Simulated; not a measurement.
A first try at a single point of CsTiS2, space group R3m, using the program through its Python package.

The script, `cstis2.py`:
```python
import sys
import warnings

import dft as az
import numpy as np

warnings.simplefilter("ignore", az.DeckWarning)

crystal = (
    az.Lattice.of((1.86508, 1.0768, 7.96478), (-1.86508, 1.0768, 7.96478), (0.0, -2.1536, 7.96478))
    .atom("Cs", (0.16684, 0.16684, 0.16684))
    .atom("Ti", (0.99752, 0.99752, 0.99752))
    .atom("S", (0.38746, 0.38746, 0.38746))
    .atom("S", (0.60818, 0.60818, 0.60818))
)

job = (
    crystal.calculation()
    .functional("r2SCAN")
    .basis(530)
    .kpoints(7, 7, 7)
    .occupations("cold", width=0.1)
    .scf(max_iterations=5)
    .electric_field_gradient()
    .forces()
)
try:
    outcome = job.run(threads=1)
except az.NonConvergedError as error:
    sys.exit(f"no convergence: {error}")
except az.RefusalError as error:
    sys.exit(f"input refused: {error}")
data = outcome.report

n_atoms = len(data["lattice"]["sites"])
print("F =", round(data["free_energy_ev"], 4), "eV for", n_atoms, "atoms")
print("E(sigma -> 0) =", round(data["energy_sigma0_ev"], 4), "eV, TS =", round(data["entropy_ts_ev"], 5), "eV")
print("closed by", data["closed_by"], "after", data["n_iterations"], "iterations")

for row in data["efg"]:
    print({k: round(v, 4) if isinstance(v, float) else v for k, v in row.items() if not isinstance(v, (list, dict))})

forces = np.array(data["forces_ev_ang"])
norms = np.linalg.norm(forces, axis=1)
print("largest force {:.4f} eV/A on atom {}".format(norms.max(), norms.argmax()))
print(np.array2string(forces, precision=4, suppress_small=True))

print(job.to_yaml())
```

```console
$ python cstis2.py
no convergence: did not converge after 5 iterations: dr2 = 2.92e-5 (threshold 1.00e-7), under the density mixer `msr1`, which `scf.mixing.algorithm: auto` chose by the deck's other keys (type `scf.mixing.algorithm: msr1` to keep it); raise `scf.max_iter`, which need not help a stalled SCF, or adjust the mixing (`scf.mixing`) or, under a smearing, its width (`scf.occupations.width`, in either direction: another width is another result); this SCF holds its density and magnetisation to the symmetry operations that it keeps, and cannot end on a state that breaks one of them: if the state sought breaks one, re-run with `crystal.symmetry.detect: false`, without `crystal.symmetry.time_reversal: true`, on a non-collinear deck whose state breaks time reversal, with `crystal.symmetry.time_reversal: false` beside it (there exact exchange or a DFT+U term alone can polarise the run; a magnetic state wants starting moments), where the deck allows it (that run may end on another state, and need not converge either); this run sums exchange and correlation on more points than the dense box has (`basis.xc_grid`), where a deck that converges on the dense box may not converge: try another level [...]
```

Why does it end like this?

The fault: the SCF is allowed too few iterations. The correction:

```diff
--- before
+++ after
@@ -22,3 +22,3 @@
     .occupations("cold", width=0.1)
-    .scf(max_iterations=5)
+    .scf(tolerance=1e-08)
     .electric_field_gradient()
```

The mended script runs so:

```console
$ python cstis2.py
F = -10007.7858 eV for 4 atoms
E(sigma -> 0) = -10007.7828 eV, TS = 0.00903 eV
closed by deck_thresholds after 9 iterations
{'site': 1, 'element': 'Cs', 'v_zz_1e21_v_m2': -23.1742, 'eta': 0.0, 'by_run_symmetry': 'allowed', 'electrostatic_potential_v': -9375.0319}
{'site': 2, 'element': 'Ti', 'v_zz_1e21_v_m2': -1.3817, 'eta': 0.0, 'by_run_symmetry': 'allowed', 'electrostatic_potential_v': -2525.852}
{'site': 3, 'element': 'S', 'v_zz_1e21_v_m2': -1.4337, 'eta': 0.0, 'by_run_symmetry': 'allowed', 'electrostatic_potential_v': -1635.2475}
{'site': 4, 'element': 'S', 'v_zz_1e21_v_m2': -1.6422, 'eta': 0.0, 'by_run_symmetry': 'allowed', 'electrostatic_potential_v': -1635.1912}
largest force 0.0374 eV/A on atom 3
[[ 0.     -0.      0.0047]
 [ 0.     -0.     -0.0192]
 [ 0.      0.     -0.023 ]
 [ 0.     -0.      0.0374]]
crystal:
  lattice:
    - [1.86508, 1.0768, 7.96478]
    - [-1.86508, 1.0768, 7.96478]
    - [0.0, -2.1536, 7.96478]
  atoms:
    - { symbol: Cs, position: [0.16684, 0.16684, 0.16684] }
    - { symbol: Ti, position: [0.99752, 0.99752, 0.99752] }
    - { symbol: S, position: [0.38746, 0.38746, 0.38746] }
    - { symbol: S, position: [0.60818, 0.60818, 0.60818] }
basis:
  ecutwfc: 530.0
kpoints:
  mp_grid:
    grid: [7, 7, 7]
hamiltonian:
  xc: r2scan
scf:
  convergence:
    dr2_threshold: 1.0e-08
  occupations:
    method: cold
    width: 0.1
output:
  efg: {}
  forces: true
```

Notes:
- Absolute energies stand on the zero of these potentials, so only differences at equal settings mean something. A total without «per atom» is that of the cell as typed.
- Spin is left out of this run.
- For a metal this k-point mesh is coarse: on a finer one energies can move by several to tens of meV an atom and pressures by half a GPa or more, differences at one mesh by less.
- The structure comes from a database of computed cells and needn't be a stable or known phase.
- The script silences the warnings on its input, which a real study should read.
- Cost: about 12 core-seconds.

(Lines on the test bed's own set-up are left out of the output.)
